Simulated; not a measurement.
# Al: biaxial against axial strain, part 2 of 3

The task, for Al: map the energy over biaxial and axial strain.

DFT r2SCAN, scalar-relativistic, plane waves, PAW. Earlier steps stand in the parts before.

## (16) At p = -0.040, q = 0.080

File input.yaml:

```yaml
crystal:
  lattice:
    - [-1.5305938326, 1.5305938326, 1.7219180616]
    - [1.5305938326, -1.5305938326, 1.7219180616]
    - [1.5305938326, 1.5305938326, -1.7219180616]
  atoms:
    - { symbol: Al, position: [0.0, 0.0, 0.0] }
basis:
  ecutwfc: 500
kpoints:
  mp_grid: { grid: [26, 26, 26] }
hamiltonian:
  xc: r2scan
scf:
  occupations: { method: gaussian, width: 0.15 }
output:
  forces: true
  stress: true
  eigenvalues: true
  write_density: true
  write_potential: true
  elf: true
  volumetric_format: npy
```

Launch:

```console
> dft run input.yaml --threads 2 --pin off --max-ram 5120MiB --backend cpu --events-out ev --progress --plain --runs-dir out
```

The program printed:

```text
Warning: RAYON_NUM_THREADS=2 ignored (pool sized by the plan → 2); use --threads N
Engine: dft, x86_64-unknown-linux-gnu
Pseudopotentials: kind: paw
Pseudopotential: Al, paw, valence charge 3, recommended cutoff 500 eV (meta_gga), Al.paw
Functional definition: r2SCAN
  parameter k0 = 0.174
  parameter k1 = 0.065
  parameter a1 = 4.9479
  exchange = r2scan_x(k0 = k0, k1 = k1, a1 = a1)
  correlation = r2scan_c
Crystal: 1 atoms, lattice volume = 16.136 Å³
Basis set: ecut = 500 eV, 403 PW (Γ), exchange–correlation on 96×96×96 points (64 copies of the dense FFT grid, shifted against one another)
Bands: 6, of which v1, the nominal top of the filled ones, is band 2 counted from 1 (1 counted from 0)
Symmetry: 16 space group operations
Space group: I4/mmm (ITA 139), of the structure as read, at distance tolerance 2.5e-5 Å
k-points: 1330 of 17576
Non-local potential: Al, projectors of the file, l = 0: 2, l = 1: 2, l = 2: 1
PAW form: soft (Blöchl's): semilocal exchange-correlation on the pseudo side does not see the compensation charge
PAW frozen core: Al, regenerated for the run's functional (the file was generated under x = pbe(κ = 0.804, μ = 0.2195149727645171), c = pbe(β = 0.06672455060314922))
PAW one-centre angular grid: Al, 302 points (default); XC on 160 Gauss nodes
Initial density: superposition of atomic densities (neutral atoms: chi_scale 0, normalization atom), corrected by the library's trained network
Initial wavefunctions: pseudopotential atomic-orbital guess
Functional: x = r2scan, c = r2scan; τ floored in thin density (d = 2e-4 eV/Å³)
SCF iter   1: F=—  HF=-540.315789 eV  |F-HF|=—  |Δ(HF+E_count)|=         —  Δρ=3.91e-3  dr2=2.74e-3  dr2_τ=4.42e-3  ethr=1.77e-3  ⟨swp⟩=4.6  Hψ=69432  notcnv=0
preconditioner: auto → none  [metal: Δε(μ)=0.001 eV  Ē_g=14.326 eV  σ=0.150 eV  W_gap=0.00  n_scr=0 (ndim 8)  ℏωp=16.0 eV  f_vac=0.000  D(μ)=0.38/eV (n_scr^D=0)]
SCF iter   2: F=—  HF=-540.322496 eV  |F-HF|=—  |Δ(HF+E_count)|=   6.71e-3  Δρ=2.69e-3  dr2=1.27e-3  dr2_τ=2.63e-6  ethr=9.13e-5  ⟨swp⟩=2.1  Hψ=20710  notcnv=0  defer=56
SCF iter   3: F=—  HF=-540.322314 eV  |F-HF|=—  |Δ(HF+E_count)|=   1.82e-4  Δρ=1.41e-3  dr2=3.36e-4  dr2_τ=4.61e-7  ethr=4.25e-5  ⟨swp⟩=1.0  Hψ=7407  notcnv=0  defer=56
SCF iter   4: F=—  HF=-540.322274 eV  |F-HF|=—  |Δ(HF+E_count)|=   3.97e-5  Δρ=4.98e-4  dr2=4.15e-5  dr2_τ=3.44e-8  ethr=1.12e-5  ⟨swp⟩=1.0  Hψ=7407  notcnv=0  defer=56
SCF iter   5: F=—  HF=-540.322271 eV  |F-HF|=—  |Δ(HF+E_count)|=   3.74e-6  Δρ=9.98e-5  dr2=1.64e-6  dr2_τ=1.22e-9  ethr=1.38e-6  ⟨swp⟩=1.0  Hψ=7407  notcnv=0  defer=56
SCF iter   6: F=-540.322270 eV  HF=-540.322270 eV  |F-HF|=7.16e-10  |Δ(HF+E_count)|=   9.37e-8  Δρ=1.09e-5  dr2=1.91e-8  dr2_τ=1.58e-11  ethr=3.33e-9  ⟨swp⟩=6.6  Hψ=36053  notcnv=0
SCF 1 converged in 6 iterations: F = -540.322270 eV  dr2 = 1.91e-8
SCF converged after 6 iterations
Free energy (F): -540.322270 eV
Harris-Foulkes:  -540.322270 eV  (|F-HF|=7.16e-10)
Internal energy: -540.318076 eV  (E = F + TS)
E sigma→0 (E₀):  -540.320173 eV
Entropy (-TS):   -0.004195 eV (-4.195 meV/atom)
Fermi energy:    8.200155 eV
--- Per-component energies (eV) ---
  E_band       = 10.342859
  E_kinetic    = 23.263207
  E_local      = 10.640509  (includes V_loc(G=0)·N_el)
  E_nonlocal   = 9.711485
  E_hartree    = 0.093203
  E_xc         = -36.809506
  E_vxc        = -31.297756  (∫ρ·V_xc dr)
  E_paw        = -473.097199  (= ΣΔE_a)
  E_vpaw       = -3.401621  (= ΣTr[D̂ρ^β])
  E_aug_tail   = -0.000001  (compensation charges beyond the density's cutoff)
  E_vtau       = 1.240621  (kinetic-family band-sum trace: ∫τ·v_τ [+ j·A + Jᵃ·Aᵃ] dr)
  E_ewald      = -74.059666
  E_core_change = -0.060108  (= ΣΔE_core)
  E_smearing   = -0.004195  (= −TS)
  E_closure    = 0.000000  (closes the sum)
  Σ components = -540.322270   (vs F -540.322270, Δ=0.00e0)
--- Forces (eV/Å), atoms counted from 1 ---
  atom   1  Al     0.00000000     0.00000000     0.00000000
  max |Σ_I F_I| component: 4.81e-35 eV/Å
--- Stress (GPa, compression-positive) ---
       -1.861802      -0.000000       0.000000
       -0.000000      -1.861802       0.000000
       -0.000000       0.000000       4.307449
  P = ⅓ Tr σ = 0.1946 GPa (1.946 kbar)
--- Band table (eV; the first three rows and the last of 1330) ---
  k-point 0: bands = ["-3.7968", "21.6170", "21.6170", "23.8334", "23.9299", "24.3992"]
  k-point 1: bands = ["-3.7472", "21.2338", "21.3513", "23.1608", "23.6773", "24.2972"]
  k-point 2: bands = ["-3.5983", "20.4996", "20.7143", "22.2433", "22.3390", "24.1369"]
  k-point 1329: bands = ["8.0945", "9.8532", "11.5215", "11.5215", "11.9193", "15.6790"]
```

Run time: 23 s. Hardware: 2 threads of Intel Xeon at 2.50GHz (Skylake/Cascade Lake), shared host; peak memory 0.56 GiB.

Axes a, b and c in the maps are those of this run's conventional cell (a, b, c = 3.061, 3.061, 3.444 Å).

Density in a lattice plane of the grid's cell (edges 3.06 and 3.44 Å, at 0.000 of the third edge), which holds Al.

Values in e/Å³, 12 rows by 10 columns:
```
0.07 0.09 0.15 0.21 0.20 0.18 0.20 0.21 0.15 0.09
0.12 0.15 0.20 0.21 0.19 0.18 0.19 0.21 0.20 0.14
0.18 0.20 0.21 0.20 0.19 0.18 0.19 0.20 0.21 0.20
0.19 0.19 0.19 0.19 0.19 0.18 0.19 0.19 0.19 0.19
0.16 0.16 0.17 0.17 0.18 0.18 0.18 0.17 0.17 0.16
0.14 0.15 0.16 0.17 0.18 0.18 0.18 0.17 0.16 0.15
0.16 0.16 0.17 0.17 0.18 0.18 0.18 0.17 0.17 0.16
0.19 0.19 0.19 0.19 0.19 0.18 0.19 0.19 0.19 0.19
0.18 0.20 0.21 0.20 0.19 0.18 0.19 0.20 0.21 0.20
0.12 0.14 0.20 0.21 0.19 0.18 0.19 0.21 0.20 0.15
0.07 0.09 0.15 0.21 0.20 0.18 0.20 0.21 0.15 0.09
0.06 0.07 0.13 0.20 0.20 0.18 0.20 0.20 0.13 0.07
```
Columns run along the first of these edges and rows up along the second, over one cell in 10 and 12 even steps from the bottom left corner. Atoms in the plane (fractional): Al at (0.00, 0.00).

ELF in the same plane.

Ten even steps from '0' (0.04) to '9' (0.60):
```
1100147898888898741001
0000258999888999852000
0013589999888999985310
3346899999888999998643
6678999999888999999876
8888999998888899999888
7788888888888888888887
6667777888888888777766
5566667778888877766665
5555667778888877766555
5566667778888877766665
6667777888888888777766
7788888888888888888887
8888999998888899999888
6678999999888999999876
3346899999888999998643
0013589999888999985310
0000258999888999852000
1100147898888898741001
1110036898888898630011
```
Columns run along the first of these edges and rows up along the second, over one cell in 22 and 20 even steps from the bottom left corner. Atoms in the plane (fractional): Al at (0.00, 0.00).

Both are smooth fields of the valence electrons: close to the nuclei they are not physical.

Outside the cores ELF peaks at 0.64 on the Al–Al line, 1.1 Å from Al.

## (17) p = 0.000, q = -0.040

File input.yaml:

```yaml
crystal:
  lattice:
    - [-1.5943685756, 1.5943685756, 1.5305938326]
    - [1.5943685756, -1.5943685756, 1.5305938326]
    - [1.5943685756, 1.5943685756, -1.5305938326]
  atoms:
    - { symbol: Al, position: [0.0, 0.0, 0.0] }
basis:
  ecutwfc: 500
kpoints:
  mp_grid: { grid: [26, 26, 26] }
hamiltonian:
  xc: r2scan
scf:
  occupations: { method: gaussian, width: 0.15 }
output:
  forces: true
  stress: true
  eigenvalues: true
```

Launch:

```console
> dft run input.yaml --threads 2 --pin off --max-ram 5120MiB --backend cpu --events-out ev --progress --plain --runs-dir out
```

The program printed, cut to the lines that bear on the results:

```text
[...]
SCF converged after 6 iterations
Free energy (F): -540.294843 eV
[...]
E sigma→0 (E₀):  -540.292651 eV
Entropy (-TS):   -0.004384 eV (-4.384 meV/atom)
Fermi energy:    8.614948 eV
[...]
--- Forces (eV/Å), atoms counted from 1 ---
  atom   1  Al    -0.00000000     0.00000000    -0.00000000
[...]
--- Stress (GPa, compression-positive) ---
        4.128964      -0.000000      -0.000000
       -0.000000       4.128964       0.000000
       -0.000000       0.000000       2.704444
  P = ⅓ Tr σ = 3.6541 GPa (36.541 kbar)
--- Band table (eV; the first three rows and the last of 1330) ---
  k-point 0: bands = ["-3.6692", "22.2689", "23.3385", "23.3385", "25.1975", "25.1975"]
[...]
```

Run time: 21 s. Hardware: 2 threads of Intel Xeon at 2.50GHz (Skylake/Cascade Lake), shared host; peak memory 0.53 GiB.

## (18) Point p = 0.000, q = 0.040

input.yaml: that of step 17 with these lines changed.

```diff
@@ -2,5 +2,5 @@
   lattice:
-    - [-1.5943685756, 1.5943685756, 1.5305938326]
-    - [1.5943685756, -1.5943685756, 1.5305938326]
-    - [1.5943685756, 1.5943685756, -1.5305938326]
+    - [-1.5943685756, 1.5943685756, 1.6581433186]
+    - [1.5943685756, -1.5943685756, 1.6581433186]
+    - [1.5943685756, 1.5943685756, -1.6581433186]
   atoms:
```

Launch:

```console
> dft run input.yaml --threads 2 --pin off --max-ram 5120MiB --backend cpu --events-out ev --progress --plain --runs-dir out
```

The program printed, cut to the lines that bear on the results:

```text
[...]
SCF converged after 6 iterations
Free energy (F): -540.295349 eV
[...]
E sigma→0 (E₀):  -540.292941 eV
Entropy (-TS):   -0.004815 eV (-4.815 meV/atom)
Fermi energy:    7.766648 eV
[...]
--- Forces (eV/Å), atoms counted from 1 ---
  atom   1  Al     0.00000000     0.00000000     0.00000000
[...]
--- Stress (GPa, compression-positive) ---
       -3.533305      -0.000000      -0.000000
       -0.000000      -3.533305       0.000000
       -0.000000       0.000000      -2.073168
  P = ⅓ Tr σ = -3.0466 GPa (-30.466 kbar)
--- Band table (eV; the first three rows and the last of 1330) ---
  k-point 0: bands = ["-3.9445", "21.3322", "21.3322", "22.2687", "23.1064", "23.4346"]
[...]
```

Run time: 23 s. Hardware: 2 threads of Intel Xeon at 2.50GHz (Skylake/Cascade Lake), shared host; peak memory 0.57 GiB.

## (19) p = 0.040, q = -0.080

input.yaml: that of step 18 with these lines changed.

```diff
@@ -2,5 +2,5 @@
   lattice:
-    - [-1.5943685756, 1.5943685756, 1.6581433186]
-    - [1.5943685756, -1.5943685756, 1.6581433186]
-    - [1.5943685756, 1.5943685756, -1.6581433186]
+    - [-1.6581433186, 1.6581433186, 1.4668190896]
+    - [1.6581433186, -1.6581433186, 1.4668190896]
+    - [1.6581433186, 1.6581433186, -1.4668190896]
   atoms:
```

Launch:

```console
> dft run input.yaml --threads 2 --pin off --max-ram 5120MiB --backend cpu --events-out ev --progress --plain --runs-dir out
```

The program printed, cut to the lines that bear on the results:

```text
[...]
SCF converged after 6 iterations
Free energy (F): -540.312282 eV
[...]
E sigma→0 (E₀):  -540.310024 eV
Entropy (-TS):   -0.004516 eV (-4.516 meV/atom)
Fermi energy:    8.211806 eV
[...]
--- Forces (eV/Å), atoms counted from 1 ---
  atom   1  Al     0.00000000     0.00000000     0.00000000
[...]
--- Stress (GPa, compression-positive) ---
        1.265214       0.000000       0.000000
        0.000000       1.265214       0.000000
        0.000000       0.000000      -1.022582
  P = ⅓ Tr σ = 0.5026 GPa (5.026 kbar)
--- Band table (eV; the first three rows and the last of 1330) ---
  k-point 0: bands = ["-3.7994", "20.4033", "23.2247", "23.2247", "23.6604", "23.6604"]
[...]
```

Run time: 19 s. Hardware: 2 threads of Intel Xeon at 2.50GHz (Skylake/Cascade Lake), shared host; peak memory 0.56 GiB.

## (20) Point p = 0.040, q = 0.000

input.yaml: that of step 19 with these lines changed.

```diff
@@ -2,5 +2,5 @@
   lattice:
-    - [-1.6581433186, 1.6581433186, 1.4668190896]
-    - [1.6581433186, -1.6581433186, 1.4668190896]
-    - [1.6581433186, 1.6581433186, -1.4668190896]
+    - [-1.6581433186, 1.6581433186, 1.5943685756]
+    - [1.6581433186, -1.6581433186, 1.5943685756]
+    - [1.6581433186, 1.6581433186, -1.5943685756]
   atoms:
```

Launch:

```console
> dft run input.yaml --threads 2 --pin off --max-ram 5120MiB --backend cpu --events-out ev --progress --plain --runs-dir out
```

The program printed, cut to the lines that bear on the results:

```text
[...]
SCF converged after 6 iterations
Free energy (F): -540.277325 eV
[...]
E sigma→0 (E₀):  -540.275099 eV
Entropy (-TS):   -0.004452 eV (-4.452 meV/atom)
Fermi energy:    7.360870 eV
[...]
--- Forces (eV/Å), atoms counted from 1 ---
  atom   1  Al     0.00000000    -0.00000000    -0.00000000
[...]
--- Stress (GPa, compression-positive) ---
       -5.107581       0.000000       0.000000
        0.000000      -5.107581       0.000000
        0.000000       0.000000      -6.262388
  P = ⅓ Tr σ = -5.4925 GPa (-54.925 kbar)
--- Band table (eV; the first three rows and the last of 1330) ---
  k-point 0: bands = ["-4.0701", "20.3876", "21.3336", "21.3336", "22.1715", "22.1715"]
[...]
```

Wall time 21 s (2 threads of Intel Xeon at 2.50GHz (Skylake/Cascade Lake), shared host); peak memory 0.57 GiB.

## (21) At p = 0.040, q = 0.080

input.yaml: that of step 20 with these lines changed.

```diff
@@ -2,5 +2,5 @@
   lattice:
-    - [-1.6581433186, 1.6581433186, 1.5943685756]
-    - [1.6581433186, -1.6581433186, 1.5943685756]
-    - [1.6581433186, 1.6581433186, -1.5943685756]
+    - [-1.6581433186, 1.6581433186, 1.7219180616]
+    - [1.6581433186, -1.6581433186, 1.7219180616]
+    - [1.6581433186, 1.6581433186, -1.7219180616]
   atoms:
```

Launch:

```console
> dft run input.yaml --threads 2 --pin off --max-ram 5120MiB --backend cpu --events-out ev --progress --plain --runs-dir out
```

The program printed, cut to the lines that bear on the results:

```text
[...]
SCF converged after 6 iterations
Free energy (F): -540.211529 eV
[...]
E sigma→0 (E₀):  -540.208924 eV
Entropy (-TS):   -0.005210 eV (-5.210 meV/atom)
Fermi energy:    6.612502 eV
[...]
--- Forces (eV/Å), atoms counted from 1 ---
  atom   1  Al     0.00000000     0.00000000    -0.00000000
[...]
--- Stress (GPa, compression-positive) ---
       -9.490715       0.000000      -0.000000
        0.000000      -9.490715      -0.000000
        0.000000      -0.000000      -8.367767
  P = ⅓ Tr σ = -9.1164 GPa (-91.164 kbar)
--- Band table (eV; the first three rows and the last of 1330) ---
  k-point 0: bands = ["-4.2986", "19.5627", "19.5627", "20.3252", "20.3955", "20.6041"]
[...]
```

It took 23 s on 2 threads of Intel Xeon at 2.50GHz (Skylake/Cascade Lake), shared host; peak memory 0.58 GiB.

## (22) p = 0.080, q = -0.040

File input.yaml:

```yaml
crystal:
  lattice:
    - [-1.7219180616, 1.7219180616, 1.5305938326]
    - [1.7219180616, -1.7219180616, 1.5305938326]
    - [1.7219180616, 1.7219180616, -1.5305938326]
  atoms:
    - { symbol: Al, position: [0.0, 0.0, 0.0] }
basis:
  ecutwfc: 500
kpoints:
  mp_grid: { grid: [26, 26, 26] }
hamiltonian:
  xc: r2scan
scf:
  occupations: { method: gaussian, width: 0.15 }
output:
  forces: true
  stress: true
  eigenvalues: true
  write_density: true
  write_potential: true
  elf: true
  volumetric_format: npy
```

Launch:

```console
> dft run input.yaml --threads 2 --pin off --max-ram 5120MiB --backend cpu --events-out ev --progress --plain --runs-dir out
```

The program printed:

```text
[... 30 lines left out ...]
SCF 1 converged in 6 iterations: F = -540.262834 eV  dr2 = 3.06e-9
SCF converged after 6 iterations
Free energy (F): -540.262834 eV
Harris-Foulkes:  -540.262834 eV  (|F-HF|=3.73e-10)
Internal energy: -540.257780 eV  (E = F + TS)
E sigma→0 (E₀):  -540.260307 eV
Entropy (-TS):   -0.005054 eV (-5.054 meV/atom)
Fermi energy:    6.996683 eV
--- Per-component energies (eV) ---
  E_band       = 7.734123
  E_kinetic    = 21.518158
  E_local      = 8.768507  (includes V_loc(G=0)·N_el)
  E_nonlocal   = 9.546422
  E_hartree    = 0.074702
  E_xc         = -35.997812
  E_vxc        = -30.243823  (∫ρ·V_xc dr)
  E_paw        = -472.921525  (= ΣΔE_a)
  E_vpaw       = -3.239755  (= ΣTr[D̂ρ^β])
  E_aug_tail   = -0.000001  (compensation charges beyond the density's cutoff)
  E_vtau       = 1.235215  (kinetic-family band-sum trace: ∫τ·v_τ [+ j·A + Jᵃ·Aᵃ] dr)
  E_ewald      = -71.186122
  E_core_change = -0.060108  (= ΣΔE_core)
  E_smearing   = -0.005054  (= −TS)
  E_closure    = 0.000000  (closes the sum)
  Σ components = -540.262834   (vs F -540.262834, Δ=0.00e0)
--- Forces (eV/Å), atoms counted from 1 ---
  atom   1  Al    -0.00000000     0.00000000    -0.00000000
  max |Σ_I F_I| component: 4.81e-34 eV/Å
--- Stress (GPa, compression-positive) ---
       -6.554507       0.000000       0.000000
        0.000000      -6.554507      -0.000000
        0.000000      -0.000000      -8.839911
  P = ⅓ Tr σ = -7.3163 GPa (-73.163 kbar)
--- Band table (eV; the first three rows and the last of 1330) ---
  k-point 0: bands = ["-4.1779", "18.7302", "20.5801", "20.5801", "21.6094", "21.6094"]
  k-point 1: bands = ["-4.1385", "18.0924", "20.5936", "20.6787", "21.1700", "21.4707"]
  k-point 2: bands = ["-4.0204", "16.7987", "20.5110", "20.6283", "20.7581", "21.1066"]
  k-point 1329: bands = ["7.8375", "7.8375", "9.5410", "9.6111", "11.2501", "13.6498"]
```

Run time: 27 s. Hardware: 2 threads of Intel Xeon at 2.50GHz (Skylake/Cascade Lake), shared host; peak memory 0.59 GiB.

Axes a, b and c in the maps are those of this run's conventional cell (a, b, c = 3.444, 3.444, 3.061 Å).

Density in a lattice plane of the grid's cell (edges 3.44 and 3.06 Å, at 0.000 of the third edge), which holds Al.

Ten even steps from '0' (0.06 e/Å³) to '9' (0.20 e/Å³):
```
000247888665556688874200
012368987655555678986321
334689987655555678998643
667899987655555678999876
999999876655555667899999
999998776555555567789999
999887766555555566778899
888877665555555556677888
888777665555555556677788
888877665555555556677888
999887766555555566778899
999998776555555567789999
999999876655555667899999
667899987655555678999876
334689987655555678998643
012368987655555678986321
000247888665556688874200
000136888665556688863100
```
Columns run along the first of these edges and rows up along the second, over one cell in 24 and 18 even steps from the bottom left corner. Atoms in the plane (fractional): Al at (0.00, 0.00).

ELF in the same plane.

Values, 10 rows by 12 columns:
```
0.11 0.06 0.20 0.49 0.52 0.40 0.35 0.40 0.52 0.50 0.20 0.06
0.15 0.25 0.47 0.57 0.50 0.40 0.35 0.40 0.50 0.57 0.48 0.25
0.54 0.57 0.60 0.55 0.46 0.38 0.35 0.38 0.46 0.55 0.60 0.57
0.58 0.57 0.54 0.49 0.42 0.37 0.35 0.37 0.42 0.49 0.54 0.57
0.54 0.53 0.50 0.45 0.40 0.36 0.35 0.36 0.40 0.45 0.50 0.53
0.58 0.57 0.54 0.49 0.42 0.37 0.35 0.37 0.42 0.49 0.54 0.57
0.54 0.57 0.60 0.55 0.46 0.38 0.35 0.38 0.46 0.55 0.60 0.57
0.15 0.25 0.48 0.57 0.50 0.40 0.35 0.40 0.50 0.57 0.47 0.25
0.11 0.06 0.20 0.50 0.52 0.40 0.35 0.40 0.52 0.49 0.20 0.06
0.17 0.12 0.09 0.43 0.52 0.41 0.35 0.41 0.52 0.43 0.09 0.12
```
Columns run along the first of these edges and rows up along the second, over one cell in 12 and 10 even steps from the bottom left corner. Atoms in the plane (fractional): Al at (0.00, 0.00).

Both are smooth fields of the valence electrons: close to the nuclei they are not physical.

Outside the cores ELF peaks at 0.65 on the Al–Al line, 1.1 Å from Al.

(Continued in part 3 of 3.)
